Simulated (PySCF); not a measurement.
# Ways to converge the SCF of Xe⁺

Do solver options change the result for Xe⁺, or only the number of cycles?

Computed with PySCF 2.14.0. Level: each script names its method and basis.

6 further runs of the same task are left out: 1 for a known fault of the program, 5 that didn't finish.

## Step 1: The atom

Xe⁺: 1 atom, charge 1, spin multiplicity 2.

## Step 2: Base script

Contents of input.py:

```python
from pyscf import gto, dft

mol = gto.M(
    atom='Xe 0 0 0',
    basis='jorge-dzp-dkh',
    charge=1,
    spin=1,
    verbose=4,
)
mf = dft.UKS(mol, xc='pw91')
mf = mf.sfx2c1e()
mf = mf.newton()
mf.kernel()
mf.analyze()
print('orbital energies (hartree):', [e[max(0, n-3):n+3].round(4) for e, n in zip(mf.mo_energy, mol.nelec)])
```

Command:

```bash
$ OMP_NUM_THREADS=1 python input.py
```

The log of this run is left out.

It gives: E(SCF) = -7440.118802 Eh, 3 macro-iterations, ⟨S²⟩ = 0.750.

## Step 3: Initial guess vsap

Variant 1 changes initial guess: minao → vsap.

input.py: that of step 2 with these lines changed.

```diff
@@ -11,2 +11,3 @@
 mf = mf.sfx2c1e()
+mf.init_guess = 'vsap'
 mf = mf.newton()
```

Command:

```bash
$ OMP_NUM_THREADS=1 python input.py
```

The log of the run:

```text
PySCF version 2.14.0

[INPUT] verbose = 4
[INPUT] num. atoms = 1
[INPUT] num. electrons = 53
[INPUT] charge = 1
[INPUT] spin (= nelec alpha-beta = 2S) = 1
[INPUT] symmetry False subgroup None
[INPUT] Mole.unit = angstrom
[INPUT] Symbol           X                Y                Z      unit          X                Y                Z       unit  Magmom
[INPUT]  1 Xe     0.000000000000   0.000000000000   0.000000000000 AA    0.000000000000   0.000000000000   0.000000000000 Bohr   0.0

nuclear repulsion = 0
number of shells = 18
number of NR pGTOs = 111
number of NR cGTOs = 48
basis = jorge-dzp-dkh
ecp = {}

******** <class 'pyscf.soscf.newton_ah.SecondOrdersfX2C1eUKS'> ********
method = SecondOrdersfX2C1eUKS
initial guess = vsap
damping factor = 0
level_shift factor = 0
DIIS = <class 'pyscf.scf.diis.CDIIS'>
diis_start_cycle = 1
diis_space = 8
diis_damp = 0
SCF conv_tol = 1e-09
SCF conv_tol_grad = None
SCF max_cycles = 50
direct_scf = True
direct_scf_tol = 1e-13
number electrons alpha = 27  beta = 26
XC library pyscf.dft.libxc version 7.0.0
    S. Lehtola, C. Steigemann, M. J.T. Oliveira, and M. A.L. Marques.,  SoftwareX 7, 1–5 (2018)
XC functionals = pw91
    J. P. Perdew. In P. Ziesche and H. Eschrig, editors, Proceedings of the 75. WE-Heraeus-Seminar and 21st Annual International Symposium on Electronic Structure of Solids, 11. Berlin, 1991. Akademie Verlag.
    J. P. Perdew, J. A. Chevary, S. H. Vosko, K. A. Jackson, M. R. Pederson, D. J. Singh, and C. Fiolhais.,  Phys. Rev. B 46, 6671 (1992)
    J. P. Perdew, J. A. Chevary, S. H. Vosko, K. A. Jackson, M. R. Pederson, D. J. Singh, and C. Fiolhais.,  Phys. Rev. B 48, 4978 (1993)
    J. P. Perdew. In P. Ziesche and H. Eschrig, editors, Proceedings of the 75. WE-Heraeus-Seminar and 21st Annual International Symposium on Electronic Structure of Solids, 11. Berlin, 1991. Akademie Verlag.
    J. P. Perdew, J. A. Chevary, S. H. Vosko, K. A. Jackson, M. R. Pederson, D. J. Singh, and C. Fiolhais.,  Phys. Rev. B 46, 6671 (1992)
    J. P. Perdew, J. A. Chevary, S. H. Vosko, K. A. Jackson, M. R. Pederson, D. J. Singh, and C. Fiolhais.,  Phys. Rev. B 48, 4978 (1993)
radial grids:
    Treutler-Ahlrichs [JCP 102, 346 (1995); DOI:10.1063/1.469408] (M4) radial grids

becke partition: Becke, JCP 88, 2547 (1988); DOI:10.1063/1.454033
pruning grids: <function nwchem_prune>
grids dens level: 3
symmetrized grids: False
atomic radii adjust function: <function treutler_atomic_radii_adjust>
small_rho_cutoff = 0

******** <class 'pyscf.x2c.sfx2c1e.SpinFreeX2CHelper'> ********
approx = 1e
xuncontract = 1
******** <class 'pyscf.x2c.sfx2c1e.sfX2C1eUKS'> Newton solver flags ********
SCF tol = 1e-09
conv_tol_grad = None
max. SCF cycles = 50
direct_scf = True
direct_scf_tol = 1e-13
max_cycle_inner = 12
max_stepsize = 0.05
ah_start_tol = 1e+09
ah_level_shift = 0
ah_conv_tol = 1e-12
ah_lindep = 1e-14
ah_start_cycle = 1
ah_max_cycle = 40
ah_grad_trust_region = 2.5
kf_interval = 4
kf_trust_region = 5
canonicalization = True
Set conv_tol_grad to 3.16228e-05
tot grids = 19888
[... the frontier-level lines of each cycle are left out ...]

Initial guess E= -7439.89142715509  |g|= 6.52169
macro= 0  E= -7440.11880136412  delta_E= -0.227374  |g|= 0.00381221  3 KF 11 JK
macro= 1  E= -7440.11880155249  delta_E= -1.88362e-07  |g|= 0.000106318  2 KF 7 JK
macro= 2  E= -7440.11880155249  delta_E= 0  |g|= 2.79208e-06  1 KF 2 JK
Canonicalize SCF orbitals
macro X = 3  E=-7440.11880155249  |g|= 2.79208e-06  total 7 KF 24 JK

converged SCF energy = -7440.11880155249  <S^2> = 0.7502217  2S+1 = 2.0002217
**** SCF Summaries ****
Total Energy =                       -7440.118801552485820
Nuclear Repulsion Energy =               0.000000000000000
One-electron Energy =               -10117.748691812785182
Two-electron Energy =                 2677.629890260299362
Two-electron Coulomb Energy =         2865.130699158985408
DFT Exchange-Correlation Energy =     -187.500808898685818
**** MO energy ****
                             alpha | beta                alpha | beta
MO #1   energy= -1263.03591999445  | -1263.03491235289  occ= 1 | 1
MO #2   energy= -198.338923841232  | -198.338441760516  occ= 1 | 1
MO #3   energy= -178.459995900184  | -178.458287576832  occ= 1 | 1
MO #4   energy= -178.456941336816  | -178.456559108244  occ= 1 | 1
MO #5   energy= -178.456941336396  | -178.45655910801   occ= 1 | 1
MO #6   energy= -41.941960180105   | -41.9411387270671  occ= 1 | 1
MO #7   energy= -35.4904817775093  | -35.4885663193357  occ= 1 | 1
MO #8   energy= -35.4834531542448  | -35.4829966490204  occ= 1 | 1
MO #9   energy= -35.4834531521625  | -35.4829966464692  occ= 1 | 1
MO #10  energy= -25.8537364822849  | -25.8521764910299  occ= 1 | 1
MO #11  energy= -25.8521979505675  | -25.8509679816031  occ= 1 | 1
MO #12  energy= -25.8521979491559  | -25.8509679800182  occ= 1 | 1
MO #13  energy= -25.8475584854221  | -25.8473259551352  occ= 1 | 1
MO #14  energy= -25.8475584853479  | -25.8473259550866  occ= 1 | 1
MO #15  energy= -8.2842749587598   | -8.28220834629952  occ= 1 | 1
MO #16  energy= -6.18175271013658  | -6.177287875256    occ= 1 | 1
MO #17  energy= -6.1616597137307   | -6.16071192222811  occ= 1 | 1
MO #18  energy= -6.16165971126415  | -6.16071191903572  occ= 1 | 1
MO #19  energy= -2.41570990773255  | -2.40978014282401  occ= 1 | 1
MO #20  energy= -2.40878164139659  | -2.40446262991027  occ= 1 | 1
MO #21  energy= -2.40878164023229  | -2.40446262158486  occ= 1 | 1
MO #22  energy= -2.38853758860565  | -2.38779644263145  occ= 1 | 1
MO #23  energy= -2.38853758857345  | -2.38779644178697  occ= 1 | 1
MO #24  energy= -1.16574889326722  | -1.13976253842772  occ= 1 | 1
MO #25  energy= -0.687533534361329 | -0.623585449598662 occ= 1 | 1
MO #26  energy= -0.638438332429669 | -0.623585444884645 occ= 1 | 1
MO #27  energy= -0.638438329014992 | -0.625097141877943 occ= 1 | 0
MO #28  energy= -0.056746336752125 | -0.0350607667571877 occ= 0 | 0
MO #29  energy= -0.0375225013528448 | -0.0324227873699228 occ= 0 | 0
MO #30  energy= -0.0375224950642411 | -0.0324227827142655 occ= 0 | 0
MO #31  energy= -0.0370310169231419 | -0.0202179892370515 occ= 0 | 0
MO #32  energy= 1.03076071029867   | 1.07444473339528   occ= 0 | 0
MO #33  energy= 1.0422037333977    | 1.07444494964874   occ= 0 | 0
MO #34  energy= 1.04220373728801   | 1.07497007932307   occ= 0 | 0
MO #35  energy= 1.07814695342379   | 1.08466458431545   occ= 0 | 0
MO #36  energy= 1.07814695356128   | 1.08466461775004   occ= 0 | 0
MO #37  energy= 1.62111737972566   | 1.62470372948775   occ= 0 | 0
MO #38  energy= 1.62416730118868   | 1.62732391850111   occ= 0 | 0
MO #39  energy= 1.62416730237488   | 1.62732395139189   occ= 0 | 0
MO #40  energy= 1.63332058438555   | 1.63529137366933   occ= 0 | 0
MO #41  energy= 1.63332058465906   | 1.63529138727313   occ= 0 | 0
MO #42  energy= 1.64860089125953   | 1.64877439699036   occ= 0 | 0
MO #43  energy= 1.64860089132422   | 1.6487744002667    occ= 0 | 0
MO #44  energy= 33.3806422527385   | 33.3836064730225   occ= 0 | 0
MO #45  energy= 33.390056929532    | 33.3907148833106   occ= 0 | 0
MO #46  energy= 33.3900569315136   | 33.3907148854241   occ= 0 | 0
MO #47  energy= 144.705865489845   | 144.706994576182   occ= 0 | 0
MO #48  energy= 2296.20910308869   | 2296.21000196829   occ= 0 | 0

To work with the spin densities directly, `use mulliken_meta_spin()` only printing them here.

 ** Mulliken spin pop alpha/beta on meta-lowdin orthogonal AOs **
 ** Mulliken Spin Density (per AO)  **
spin_pop of  0 Xe 1s       -0.00000
spin_pop of  0 Xe 2s        0.00000
spin_pop of  0 Xe 3s       -0.00000
spin_pop of  0 Xe 4s       -0.00000
spin_pop of  0 Xe 5s        0.00069
spin_pop of  0 Xe 6s       -0.00075
spin_pop of  0 Xe 7s       -0.00016
spin_pop of  0 Xe 8s       -0.00001
spin_pop of  0 Xe 2px       0.00000
spin_pop of  0 Xe 2py       0.00000
spin_pop of  0 Xe 2pz       0.00000
spin_pop of  0 Xe 3px      -0.00000
spin_pop of  0 Xe 3py      -0.00000
spin_pop of  0 Xe 3pz      -0.00000
spin_pop of  0 Xe 4px       0.00014
spin_pop of  0 Xe 4py       0.00015
spin_pop of  0 Xe 4pz       0.00029
spin_pop of  0 Xe 5px       0.24086
spin_pop of  0 Xe 5py       0.25198
spin_pop of  0 Xe 5pz       0.49532
spin_pop of  0 Xe 6px       0.00167
spin_pop of  0 Xe 6py       0.00173
spin_pop of  0 Xe 6pz       0.00307
spin_pop of  0 Xe 7px       0.00121
spin_pop of  0 Xe 7py       0.00126
spin_pop of  0 Xe 7pz       0.00230
spin_pop of  0 Xe 3dxy     -0.00000
spin_pop of  0 Xe 3dyz     -0.00000
spin_pop of  0 Xe 3dz^2    -0.00000
spin_pop of  0 Xe 3dxz     -0.00000
spin_pop of  0 Xe 3dx2-y2   -0.00000
spin_pop of  0 Xe 4dxy     -0.00008
spin_pop of  0 Xe 4dyz     -0.00011
spin_pop of  0 Xe 4dz^2    -0.00011
spin_pop of  0 Xe 4dxz     -0.00010
spin_pop of  0 Xe 4dx2-y2   -0.00007
spin_pop of  0 Xe 5dxy      0.00012
spin_pop of  0 Xe 5dyz      0.00020
spin_pop of  0 Xe 5dz^2     0.00012
spin_pop of  0 Xe 5dxz      0.00019
spin_pop of  0 Xe 5dx2-y2    0.00007
spin_pop of  0 Xe 4f-3      0.00000
spin_pop of  0 Xe 4f-2      0.00000
spin_pop of  0 Xe 4f-1      0.00000
spin_pop of  0 Xe 4f+0      0.00000
spin_pop of  0 Xe 4f+1      0.00000
spin_pop of  0 Xe 4f+2      0.00000
spin_pop of  0 Xe 4f+3      0.00000
 ** Mulliken Spin Density (per atom)  **
spin density of  0 Xe =      1.00000
 ** Mulliken pop alpha/beta on meta-lowdin orthogonal AOs **
 ** Mulliken pop       alpha | beta **
pop of  0 Xe 1s        1.00000 | 1.00000
pop of  0 Xe 2s        1.00000 | 1.00000
pop of  0 Xe 3s        1.00000 | 1.00000
pop of  0 Xe 4s        0.99975 | 0.99975
pop of  0 Xe 5s        0.98897 | 0.98828
pop of  0 Xe 6s        0.00907 | 0.00982
pop of  0 Xe 7s        0.00167 | 0.00183
pop of  0 Xe 8s        0.00032 | 0.00033
pop of  0 Xe 2px       1.00000 | 1.00000
pop of  0 Xe 2py       1.00000 | 1.00000
pop of  0 Xe 2pz       1.00000 | 1.00000
pop of  0 Xe 3px       0.99999 | 0.99999
pop of  0 Xe 3py       0.99999 | 0.99999
pop of  0 Xe 3pz       0.99999 | 0.99999
pop of  0 Xe 4px       0.99953 | 0.99939
pop of  0 Xe 4py       0.99953 | 0.99938
pop of  0 Xe 4pz       0.99954 | 0.99925
pop of  0 Xe 5px       0.99154 | 0.75067
pop of  0 Xe 5py       0.99151 | 0.73953
pop of  0 Xe 5pz       0.99092 | 0.49560
pop of  0 Xe 6px       0.00501 | 0.00335
pop of  0 Xe 6py       0.00503 | 0.00330
pop of  0 Xe 6pz       0.00542 | 0.00235
pop of  0 Xe 7px       0.00392 | 0.00271
pop of  0 Xe 7py       0.00393 | 0.00267
pop of  0 Xe 7pz       0.00412 | 0.00182
pop of  0 Xe 3dxy      0.99999 | 0.99999
pop of  0 Xe 3dyz      0.99999 | 0.99999
pop of  0 Xe 3dz^2     0.99999 | 0.99999
pop of  0 Xe 3dxz      0.99999 | 0.99999
pop of  0 Xe 3dx2-y2    0.99999 | 0.99999
pop of  0 Xe 4dxy      0.99924 | 0.99932
pop of  0 Xe 4dyz      0.99921 | 0.99932
pop of  0 Xe 4dz^2     0.99920 | 0.99931
pop of  0 Xe 4dxz      0.99921 | 0.99932
pop of  0 Xe 4dx2-y2    0.99925 | 0.99932
pop of  0 Xe 5dxy      0.00081 | 0.00069
pop of  0 Xe 5dyz      0.00089 | 0.00069
pop of  0 Xe 5dz^2     0.00082 | 0.00069
pop of  0 Xe 5dxz      0.00088 | 0.00069
pop of  0 Xe 5dx2-y2    0.00076 | 0.00069
pop of  0 Xe 4f-3      0.00000 | 0.00000
pop of  0 Xe 4f-2      0.00000 | 0.00000
pop of  0 Xe 4f-1      0.00000 | 0.00000
pop of  0 Xe 4f+0      0.00000 | 0.00000
pop of  0 Xe 4f+1      0.00000 | 0.00000
pop of  0 Xe 4f+2      0.00000 | 0.00000
pop of  0 Xe 4f+3      0.00000 | 0.00000
In total            27.00000 | 26.00000
 ** Mulliken atomic charges   ( Nelec_alpha | Nelec_beta ) **
charge of  0Xe =      1.00000  (    27.00000     26.00000 )
Dipole moment(X, Y, Z, Debye): -0.00000,  0.00000,  0.00000
orbital energies (hartree): [array([-0.6875, -0.6384, -0.6384, -0.0567, -0.0375, -0.0375]), array([-1.1398, -0.6236, -0.6236, -0.6251, -0.0351, -0.0324])]
```

It took 3.7 s on 1 thread of Intel Xeon Platinum 8259CL at 2.50GHz, shared host.

Result: E(SCF) = -7440.118802 Eh (no change), 3 macro-iterations, ⟨S²⟩ = 0.750.

(Continued in part 2 of 2.)
